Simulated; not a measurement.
# PdH (doublet): PBE, BLYP, r2SCAN, B97M-V, PBE0, B3LYP, wB97M-V, B2PLYP over vertical spin and charge gaps, def2-QZVPP, part 2 of 3

Earlier steps stand in the parts before.

## 14. B97M-V, charge 0, doublet

File in.yaml:

```yaml
crystal:
  periodic: [false, false, false]
  atoms:
    - {symbol: Pd, position_ang: [0.000000, 0.000000, 0.000000]}
    - {symbol: H, position_ang: [0.000000, 0.000000, 1.532000]}
basis:
  gaussian: {orbitals: "def2-QZVPP.json"}
magnetization: {spin_polarized: true, initial_magnetization: 1}
hamiltonian: {xc: {name: B97M-V}}
```

Started as:

```sh
$ dft run in.yaml --threads 2 --pin off --events-out ev --progress --plain --max-ram 24576MiB --backend cuda --devices 0, --max-vram 18GiB
```

The log of the run, shortened:

```text
Functional definition: B97M-V
  name "B97M-V"
  cite "Mardirossian & Head-Gordon, J. Chem. Phys. 142, 074111 (2015) doi:10.1063/1.4907719"
  cite "Becke, J. Chem. Phys. 107, 8554 (1997) doi:10.1063/1.475007"
  cite "Vydrov & Van Voorhis, J. Chem. Phys. 133, 244103 (2010) doi:10.1063/1.3521275"
  # Of w^i u^j: cxij and so on, Table III.
[...]
  gx(w, u) = cx00 + cx01*u + cx02*u^2 + (cx10 + cx11*u)*w
[...]
  gos(w, u) = cos00 + cos01*u + cos03*u^3 + cos10*w + cos32*w^3*u^2
[...]
      + integral(e_c_pw_mod_opposite_spin*gos(b97_w_opposite, b97_u_opposite)) + vv10(b, c)
468 factors; their error is unknown
[...]
mean field -3495.33008927 eV, -128.4510115608 hartree, gradient 3.4e-5 eV, S^2 0.751407; 5 other end points of the search recorded, 0 dependent functions left out
reference -3495.33015751 eV, -128.4510140687 hartree; 10, 9 occupied and 108, 109 virtual orbitals, 468 factors
Total energy: -3495.33015751 eV, -128.4510140687 hartree
```

Wall time 3.7 s (1 × H100 (card shared with other runs) with 2 threads of AMD EPYC 7R13, shared host); peak host memory 0.85 GiB.

From the report: ⟨S²⟩ of the determinant 0.751 (pure doublet: 0.75).

## 15. B97M-V, charge 0, quartet

Changes to in.yaml since step 14:

```diff
@@ -7,3 +7,3 @@
   gaussian: {orbitals: "def2-QZVPP.json"}
-magnetization: {spin_polarized: true, initial_magnetization: 1}
+magnetization: {spin_polarized: true, initial_magnetization: 3}
 hamiltonian: {xc: {name: B97M-V}}
```

Same command.

The log of the run, shortened:

```text
Functional definition: B97M-V
  name "B97M-V"
  cite "Mardirossian & Head-Gordon, J. Chem. Phys. 142, 074111 (2015) doi:10.1063/1.4907719"
  cite "Becke, J. Chem. Phys. 107, 8554 (1997) doi:10.1063/1.475007"
  cite "Vydrov & Van Voorhis, J. Chem. Phys. 133, 244103 (2010) doi:10.1063/1.3521275"
  # Of w^i u^j: cxij and so on, Table III.
[...]
  gx(w, u) = cx00 + cx01*u + cx02*u^2 + (cx10 + cx11*u)*w
[...]
  gos(w, u) = cos00 + cos01*u + cos03*u^3 + cos10*w + cos32*w^3*u^2
[...]
      + integral(e_c_pw_mod_opposite_spin*gos(b97_w_opposite, b97_u_opposite)) + vv10(b, c)
468 factors; their error is unknown
[...]
mean field -3492.32209485 eV, -128.3404698049 hartree, gradient 7.6e-6 eV, S^2 3.753073; 5 other end points of the search recorded, 0 dependent functions left out
reference -3492.32216193 eV, -128.3404722700 hartree; 11, 8 occupied and 107, 110 virtual orbitals, 468 factors
Total energy: -3492.32216193 eV, -128.3404722700 hartree
```

Run time: 6 s. Hardware: 1 × H100 (card shared with other runs) with 2 threads of AMD EPYC 7R13, shared host; peak host memory 0.85 GiB.

From the report: ⟨S²⟩ of the determinant 3.753 (pure quartet: 3.75).

From charge 0, doublet: +3.008 eV.

## 16. B97M-V, charge 1, singlet

Changes to in.yaml since step 15:

```diff
@@ -7,3 +7,4 @@
   gaussian: {orbitals: "def2-QZVPP.json"}
-magnetization: {spin_polarized: true, initial_magnetization: 3}
+total_charge: 1
+magnetization: {spin_polarized: true, initial_magnetization: 0}
 hamiltonian: {xc: {name: B97M-V}}
```

Launched as before.

The log of the run, shortened:

```text
Functional definition: B97M-V
  name "B97M-V"
  cite "Mardirossian & Head-Gordon, J. Chem. Phys. 142, 074111 (2015) doi:10.1063/1.4907719"
  cite "Becke, J. Chem. Phys. 107, 8554 (1997) doi:10.1063/1.475007"
  cite "Vydrov & Van Voorhis, J. Chem. Phys. 133, 244103 (2010) doi:10.1063/1.3521275"
  # Of w^i u^j: cxij and so on, Table III.
[...]
  gx(w, u) = cx00 + cx01*u + cx02*u^2 + (cx10 + cx11*u)*w
[...]
  gos(w, u) = cos00 + cos01*u + cos03*u^3 + cos10*w + cos32*w^3*u^2
[...]
      + integral(e_c_pw_mod_opposite_spin*gos(b97_w_opposite, b97_u_opposite)) + vv10(b, c)
468 factors; their error is unknown
[...]
mean field -3486.49041860 eV, -128.1261596556 hartree, gradient 7.5e-6 eV, S^2 0.047084; 9 other end points of the search recorded, 0 dependent functions left out
reference -3486.49045612 eV, -128.1261610344 hartree; 9, 9 occupied and 109, 109 virtual orbitals, 468 factors
Total energy: -3486.49045612 eV, -128.1261610344 hartree
```

Run time: 6.5 s. Hardware: 1 × H100 (card shared with other runs) with 2 threads of AMD EPYC 7R13, shared host; peak host memory 0.84 GiB.

From the report: ⟨S²⟩ of the determinant 0.047 (pure singlet: 0.00).

From charge 0, doublet: +8.840 eV.

## 17. B97M-V, charge 1, triplet

Changes to in.yaml since step 16:

```diff
@@ -8,3 +8,3 @@
 total_charge: 1
-magnetization: {spin_polarized: true, initial_magnetization: 0}
+magnetization: {spin_polarized: true, initial_magnetization: 2}
 hamiltonian: {xc: {name: B97M-V}}
```

Launched as before.

The log of the run, shortened:

```text
Functional definition: B97M-V
  name "B97M-V"
  cite "Mardirossian & Head-Gordon, J. Chem. Phys. 142, 074111 (2015) doi:10.1063/1.4907719"
  cite "Becke, J. Chem. Phys. 107, 8554 (1997) doi:10.1063/1.475007"
  cite "Vydrov & Van Voorhis, J. Chem. Phys. 133, 244103 (2010) doi:10.1063/1.3521275"
  # Of w^i u^j: cxij and so on, Table III.
[...]
  gx(w, u) = cx00 + cx01*u + cx02*u^2 + (cx10 + cx11*u)*w
[...]
  gos(w, u) = cos00 + cos01*u + cos03*u^3 + cos10*w + cos32*w^3*u^2
[...]
      + integral(e_c_pw_mod_opposite_spin*gos(b97_w_opposite, b97_u_opposite)) + vv10(b, c)
468 factors; their error is unknown
[...]
mean field -3485.85191066 eV, -128.1026949214 hartree, gradient 2.0e-5 eV, S^2 2.002364; 1 other end points of the search recorded, 0 dependent functions left out
reference -3485.85196073 eV, -128.1026967615 hartree; 10, 8 occupied and 108, 110 virtual orbitals, 468 factors
Total energy: -3485.85196073 eV, -128.1026967615 hartree
```

Wall time 4.8 s (1 × H100 (card shared with other runs) with 2 threads of AMD EPYC 7R13, shared host); peak host memory 0.83 GiB.

From the report: ⟨S²⟩ of the determinant 2.002 (pure triplet: 2.00).

From charge 0, doublet: +9.478 eV.

## 18. PBE0, charge 0, doublet

File in.yaml:

```yaml
crystal:
  periodic: [false, false, false]
  atoms:
    - {symbol: Pd, position_ang: [0.000000, 0.000000, 0.000000]}
    - {symbol: H, position_ang: [0.000000, 0.000000, 1.532000]}
basis:
  gaussian: {orbitals: "def2-QZVPP.json"}
magnetization: {spin_polarized: true, initial_magnetization: 1}
hamiltonian: {xc: {name: PBE0}}
output: {orbitals: {seedname: orbitals}}
```

The command is unchanged.

The log of the run, shortened:

```text
Functional definition: PBE0
  name "PBE0"
  cite "Adamo & Barone, J. Chem. Phys. 110, 6158 (1999) doi:10.1063/1.478522"
  cite "Perdew, Burke & Ernzerhof, Phys. Rev. Lett. 77, 3865 (1996) doi:10.1103/PhysRevLett.77.3865"
  parent pbe
[...]
510 factors; their error is unknown
[...]
mean field -3495.40328485 eV, -128.4537014490 hartree, gradient 4.6e-5 eV, S^2 0.751421; 2 other end points of the search recorded, 0 dependent functions left out
reference -3495.40332143 eV, -128.4537027929 hartree; 10, 9 occupied and 108, 109 virtual orbitals, 510 factors
Total energy: -3495.40332143 eV, -128.4537027929 hartree
```

Run time: 2.6 s. Hardware: 1 × H100 (card shared with other runs) with 2 threads of AMD EPYC 7R13, shared host; peak host memory 0.78 GiB.

From the report: ⟨S²⟩ of the determinant 0.751 (pure doublet: 0.75).

## 19. PBE0, charge 0, quartet

Changes to in.yaml since step 18:

```diff
@@ -7,3 +7,3 @@
   gaussian: {orbitals: "def2-QZVPP.json"}
-magnetization: {spin_polarized: true, initial_magnetization: 1}
+magnetization: {spin_polarized: true, initial_magnetization: 3}
 hamiltonian: {xc: {name: PBE0}}
```

Launched as before.

The log of the run, shortened:

```text
Functional definition: PBE0
  name "PBE0"
  cite "Adamo & Barone, J. Chem. Phys. 110, 6158 (1999) doi:10.1063/1.478522"
  cite "Perdew, Burke & Ernzerhof, Phys. Rev. Lett. 77, 3865 (1996) doi:10.1103/PhysRevLett.77.3865"
  parent pbe
[...]
510 factors; their error is unknown
[...]
mean field -3492.24054376 eV, -128.3374728576 hartree, gradient 1.2e-5 eV, S^2 3.753224; 1 other end points of the search recorded, 0 dependent functions left out
reference -3492.24057955 eV, -128.3374741727 hartree; 11, 8 occupied and 107, 110 virtual orbitals, 510 factors
Total energy: -3492.24057955 eV, -128.3374741727 hartree
```

Wall time 2.4 s (1 × H100 (card shared with other runs) with 2 threads of AMD EPYC 7R13, shared host); peak host memory 0.8 GiB.

From the report: ⟨S²⟩ of the determinant 3.753 (pure quartet: 3.75).

From charge 0, doublet: +3.163 eV.

## 20. PBE0, charge 1, singlet

Changes to in.yaml since step 19:

```diff
@@ -7,3 +7,4 @@
   gaussian: {orbitals: "def2-QZVPP.json"}
-magnetization: {spin_polarized: true, initial_magnetization: 3}
+total_charge: 1
+magnetization: {spin_polarized: true, initial_magnetization: 0}
 hamiltonian: {xc: {name: PBE0}}
```

Launched as before.

The log of the run, shortened:

```text
Functional definition: PBE0
  name "PBE0"
  cite "Adamo & Barone, J. Chem. Phys. 110, 6158 (1999) doi:10.1063/1.478522"
  cite "Perdew, Burke & Ernzerhof, Phys. Rev. Lett. 77, 3865 (1996) doi:10.1103/PhysRevLett.77.3865"
  parent pbe
[...]
510 factors; their error is unknown
[...]
mean field -3486.60163754 eV, -128.1302468761 hartree, gradient 7.4e-6 eV, S^2 0.000000; 2 other end points of the search recorded, 0 dependent functions left out
reference -3486.60165673 eV, -128.1302475814 hartree; 9, 9 occupied and 109, 109 virtual orbitals, 510 factors
Total energy: -3486.60165673 eV, -128.1302475814 hartree
```

Wall time 4.8 s (1 × H100 (card shared with other runs) with 2 threads of AMD EPYC 7R13, shared host); peak host memory 0.79 GiB.

From the report: ⟨S²⟩ of the determinant 0.000 (pure singlet: 0.00).

From charge 0, doublet: +8.802 eV.

## 21. PBE0, charge 1, triplet

Changes to in.yaml since step 20:

```diff
@@ -8,3 +8,3 @@
 total_charge: 1
-magnetization: {spin_polarized: true, initial_magnetization: 0}
+magnetization: {spin_polarized: true, initial_magnetization: 2}
 hamiltonian: {xc: {name: PBE0}}
```

Launched as before.

The log of the run, shortened:

```text
Functional definition: PBE0
  name "PBE0"
  cite "Adamo & Barone, J. Chem. Phys. 110, 6158 (1999) doi:10.1063/1.478522"
  cite "Perdew, Burke & Ernzerhof, Phys. Rev. Lett. 77, 3865 (1996) doi:10.1103/PhysRevLett.77.3865"
  parent pbe
[...]
510 factors; their error is unknown
[...]
mean field -3485.78143574 eV, -128.1001050158 hartree, gradient 1.1e-5 eV, S^2 2.004527; 1 other end points of the search recorded, 0 dependent functions left out
reference -3485.78146237 eV, -128.1001059945 hartree; 10, 8 occupied and 108, 110 virtual orbitals, 510 factors
Total energy: -3485.78146237 eV, -128.1001059945 hartree
```

It took 4.1 s on 1 × H100 (card shared with other runs) with 2 threads of AMD EPYC 7R13, shared host; peak host memory 0.79 GiB.

From the report: ⟨S²⟩ of the determinant 2.005 (pure triplet: 2.00).

From charge 0, doublet: +9.622 eV.

## 22. B3LYP, charge 0, doublet

File in.yaml:

```yaml
crystal:
  periodic: [false, false, false]
  atoms:
    - {symbol: Pd, position_ang: [0.000000, 0.000000, 0.000000]}
    - {symbol: H, position_ang: [0.000000, 0.000000, 1.532000]}
basis:
  gaussian: {orbitals: "def2-QZVPP.json"}
magnetization: {spin_polarized: true, initial_magnetization: 1}
hamiltonian: {xc: {name: B3LYP}}
```

Launched as before.

The log of the run, shortened:

```text
Functional definition: B3LYP
  name "B3LYP"
  cite "Stephens, Devlin, Chabalowski & Frisch, J. Phys. Chem. 98, 11623 (1994) doi:10.1021/j100096a001"
  cite "Becke, Phys. Rev. A 38, 3098 (1988) doi:10.1103/PhysRevA.38.3098"
  cite "Lee, Yang & Parr, Phys. Rev. B 37, 785 (1988) doi:10.1103/PhysRevB.37.785"
  cite "Vosko, Wilk & Nusair, Can. J. Phys. 58, 1200 (1980) doi:10.1139/p80-159"
[...]
492 factors; their error is unknown
[...]
mean field -3497.13942613 eV, -128.5175034640 hartree, gradient 2.8e-5 eV, S^2 0.750906; 2 other end points of the search recorded, 0 dependent functions left out
reference -3497.13962014 eV, -128.5175105936 hartree; 10, 9 occupied and 108, 109 virtual orbitals, 492 factors
Total energy: -3497.13962014 eV, -128.5175105936 hartree
```

Wall time 3 s (1 × H100 (card shared with other runs) with 2 threads of AMD EPYC 7R13, shared host); peak host memory 0.78 GiB.

From the report: ⟨S²⟩ of the determinant 0.751 (pure doublet: 0.75).

## 23. B3LYP, charge 0, quartet

Changes to in.yaml since step 22:

```diff
@@ -7,3 +7,3 @@
   gaussian: {orbitals: "def2-QZVPP.json"}
-magnetization: {spin_polarized: true, initial_magnetization: 1}
+magnetization: {spin_polarized: true, initial_magnetization: 3}
 hamiltonian: {xc: {name: B3LYP}}
```

Launched as before.

The log of the run, shortened:

```text
Functional definition: B3LYP
  name "B3LYP"
  cite "Stephens, Devlin, Chabalowski & Frisch, J. Phys. Chem. 98, 11623 (1994) doi:10.1021/j100096a001"
  cite "Becke, Phys. Rev. A 38, 3098 (1988) doi:10.1103/PhysRevA.38.3098"
  cite "Lee, Yang & Parr, Phys. Rev. B 37, 785 (1988) doi:10.1103/PhysRevB.37.785"
  cite "Vosko, Wilk & Nusair, Can. J. Phys. 58, 1200 (1980) doi:10.1139/p80-159"
[...]
492 factors; their error is unknown
[...]
mean field -3493.84983380 eV, -128.3966131758 hartree, gradient 1.6e-5 eV, S^2 3.752132; 1 other end points of the search recorded, 0 dependent functions left out
reference -3493.85002532 eV, -128.3966202141 hartree; 11, 8 occupied and 107, 110 virtual orbitals, 492 factors
Total energy: -3493.85002532 eV, -128.3966202141 hartree
```

Run time: 2.7 s. Hardware: 1 × H100 (card shared with other runs) with 2 threads of AMD EPYC 7R13, shared host; peak host memory 0.79 GiB.

From the report: ⟨S²⟩ of the determinant 3.752 (pure quartet: 3.75).

From charge 0, doublet: +3.290 eV.

## 24. B3LYP, charge 1, singlet

Changes to in.yaml since step 23:

```diff
@@ -7,3 +7,4 @@
   gaussian: {orbitals: "def2-QZVPP.json"}
-magnetization: {spin_polarized: true, initial_magnetization: 3}
+total_charge: 1
+magnetization: {spin_polarized: true, initial_magnetization: 0}
 hamiltonian: {xc: {name: B3LYP}}
```

Launched as before.

The log of the run, shortened:

```text
Functional definition: B3LYP
  name "B3LYP"
  cite "Stephens, Devlin, Chabalowski & Frisch, J. Phys. Chem. 98, 11623 (1994) doi:10.1021/j100096a001"
  cite "Becke, Phys. Rev. A 38, 3098 (1988) doi:10.1103/PhysRevA.38.3098"
  cite "Lee, Yang & Parr, Phys. Rev. B 37, 785 (1988) doi:10.1103/PhysRevB.37.785"
  cite "Vosko, Wilk & Nusair, Can. J. Phys. 58, 1200 (1980) doi:10.1139/p80-159"
[...]
492 factors; their error is unknown
[...]
mean field -3488.18282296 eV, -128.1883543686 hartree, gradient 7.5e-6 eV, S^2 0.000000; 2 other end points of the search recorded, 0 dependent functions left out
reference -3488.18298606 eV, -128.1883603625 hartree; 9, 9 occupied and 109, 109 virtual orbitals, 492 factors
Total energy: -3488.18298606 eV, -128.1883603625 hartree
```

Run time: 6 s. Hardware: 1 × H100 (card shared with other runs) with 2 threads of AMD EPYC 7R13, shared host; peak host memory 0.78 GiB.

From the report: ⟨S²⟩ of the determinant 0.000 (pure singlet: 0.00).

From charge 0, doublet: +8.957 eV.

(Part 2 of 3 ends here.)
